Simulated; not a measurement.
# SiRu2: a trial structure relaxed, part 4 of 4

Where does SiRu2 go from the start given, structure listed in a database for this formula (Pnma, No. 62)?

DFT PBE, scalar-relativistic, plane waves, PAW. The steps go on from the part before.

## (5) Variant: chi_scale 0.1, dr2_threshold 1.0e-06

input.yaml reads:

```yaml
crystal:
  lattice:
    - [5.3037848991, 0.0, 0.0]
    - [0.0, 4.0300679367, 0.0]
    - [0.0, 0.0, 7.4424786312]
  atoms:
    - { symbol: Si, position: [0.299204685, 0.25, 0.9017626808] }
    - { symbol: Si, position: [0.700795315, 0.75, 0.0982373192] }
    - { symbol: Si, position: [0.799204685, 0.25, 0.5982373192] }
    - { symbol: Si, position: [0.200795315, 0.75, 0.4017626808] }
    - { symbol: Ru, position: [0.5139889715, 0.75, 0.7879223938] }
    - { symbol: Ru, position: [0.4860110285, 0.25, 0.2120776062] }
    - { symbol: Ru, position: [0.0139889715, 0.75, 0.7120776062] }
    - { symbol: Ru, position: [0.9860110285, 0.25, 0.2879223938] }
    - { symbol: Ru, position: [0.8333734106, 0.25, 0.9348487447] }
    - { symbol: Ru, position: [0.1666265894, 0.75, 0.0651512553] }
    - { symbol: Ru, position: [0.3333734106, 0.25, 0.5651512553] }
    - { symbol: Ru, position: [0.6666265894, 0.75, 0.4348487447] }
basis:
  ecutwfc: 420
kpoints:
  mp_grid: { grid: [8, 10, 6] }
hamiltonian:
  xc: pbe
scf:
  occupations: { method: gaussian, width: 0.1 }
  initial_density: { chi_scale: 0.1 }
  convergence: { dr2_threshold: 1.0e-06 }
output:
  forces: true
  eigenvalues: true
  stress: true
```

Command:

```sh
dft run input.yaml --threads 1 --pin off --max-ram 2560MiB --backend cpu --events-out ev --progress --plain --runs-dir out
```

Output (excerpt; [...] marks lines left out):

```text
Warning: scf.convergence.dr2_threshold = 1e-6 eV is looser than this run's default, which is 1e-7 eV or tighter. The error in the forces grows as the threshold's square root, so leave the key out unless less accurate forces are enough
Warning: output.stress: scf.convergence.dr2_threshold = 1e-6 eV is looser than the 1.2e-9 eV advised for a printed stress (1e-10 eV for each atom of the cell: 12). What an SCF threshold leaves in a stress goes as its square root, and in the free energy as the threshold itself, and one [...]
Warning: RAYON_NUM_THREADS=1 ignored (pool sized by the plan → 1); use --threads N
[...]
Pseudopotentials: kind: paw
[...]
Fermi energy:    19.658141 eV
[...]
--- Forces (eV/Å), atoms counted from 1 ---
  atom   1  Si     0.00156567     0.00000000     0.00041139
  atom   2  Si    -0.00156567    -0.00000000    -0.00041139
  atom   3  Si     0.00156567    -0.00000000    -0.00041139
  atom   4  Si    -0.00156567    -0.00000000     0.00041139
  atom   5  Ru     0.00005713     0.00000000     0.00289766
  atom   6  Ru    -0.00005713     0.00000000    -0.00289766
  atom   7  Ru     0.00005713     0.00000000    -0.00289766
  atom   8  Ru    -0.00005713     0.00000000     0.00289766
[...]
--- Stress (GPa, compression-positive) ---
       -0.009805       0.000000       0.000000
        0.000000      -0.020392       0.000000
        0.000000       0.000000      -0.004085
  P = ⅓ Tr σ = -0.0114 GPa (-0.114 kbar)
--- Band table (eV; the first three rows and the last of 120) ---
[...]
```

It took 49 s on 1 thread of Intel Xeon 6975P-C (Granite Rapids), shared host; peak memory 1.2 GiB.

```
    run     ending  energy change  pressure (GPa)  gap (eV)  force (eV/Å)  cycles     time
 step 4  converged              0             0.0      0.00          0.00       -  5.6 min
variant  converged   0.0 meV/atom             0.0      0.00          0.00       7     49 s
```

With the changed start and convergence setting the energy agrees within 0.5 meV/atom.

## (6) Results

This closing draws on all 4 parts. Changes of volume or cell count from the first structure of part 1.

Formation energies count from the elements, computed with the same settings in runs not shown here.

| quantity | value |
| --- | --- |
| cell | a = 5.304 Å, b = 4.030 Å, c = 7.442 Å, α = 90.00°, β = 90.00°, γ = 90.00° |
| space group | Pnma (No. 62) |
| volume | 13.26 Å³/atom |
| gap on the mesh | none (metal) |
| formation energy from the elements | -0.386 eV/atom |

The space group stayed Pnma, and from the first guess the volume went from 13.04 to 13.26 Å³/atom. With -0.39 eV/atom it lies under the elements, which doesn't yet make it stable against other compounds of them.
